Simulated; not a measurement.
The system is Ta2O5.

```
Ta O
1.0
     3.40078    0.00000    0.00000
    -0.00806    3.86025    0.00000
    -0.69986   -0.10829    8.18171
Ta O
2 5
Direct
  0.51129 0.99623 0.53826
  0.90726 0.00856 0.98015
  0.58029 0.00034 0.77399
  0.98289 0.98619 0.43012
  0.47247 0.00858 0.10143
  0.49368 0.49348 0.54791
  0.99212 0.50661 0.95813
```

The cell comes from a database or a generator and needn't be the stable form of this composition.

Base run:

```yaml
Program: an electronic-structure code
Functional: r2SCAN
Potentials_or_basis: built-in PAW
Cutoff: 500 eV
Density_cutoff: 2000 eV
k_mesh: 8 × 6 × 4
Occupations: fixed
Spin: no spin polarisation
```

Its results: band gap on the k mesh 3.02 eV, indirect (least direct gap 3.32 eV); pressure -5.5 GPa; largest force 0.481 eV/Å.

Question: The run is repeated on the same cell with these changes: functional from r2SCAN to LDA; cutoff from 500 eV to 420 eV; density cutoff from 2000 eV to 1680 eV; level from r2scan to lda. What comes out?

Answer: Band gap on the k mesh 2.47 eV, indirect (least direct gap 2.80 eV); pressure -9.3 GPa; largest force 0.745 eV/Å.

Caveats: spin-orbit coupling is left out, which moves the levels of the heavy elements; the PAW data sets come from PBE, with cores solved anew for the run's functional, which leaves a small shift of forces and pressure.

Not every run made on this cell is shown here.

Wall times with 7 atoms in the input: LDA band structure, 13 s; r2SCAN band structure, 29 s. They ran on 2 threads of AMD EPYC 7R13 (Zen 3). Launch command: `dft run input.yaml --threads 2 --pin off --max-ram 20275MiB --backend cpu --events-out ev --progress --plain --runs-dir out`. The times give a sense of scale, and aren't a controlled comparison. The hosts were shared, and the program was a development build.
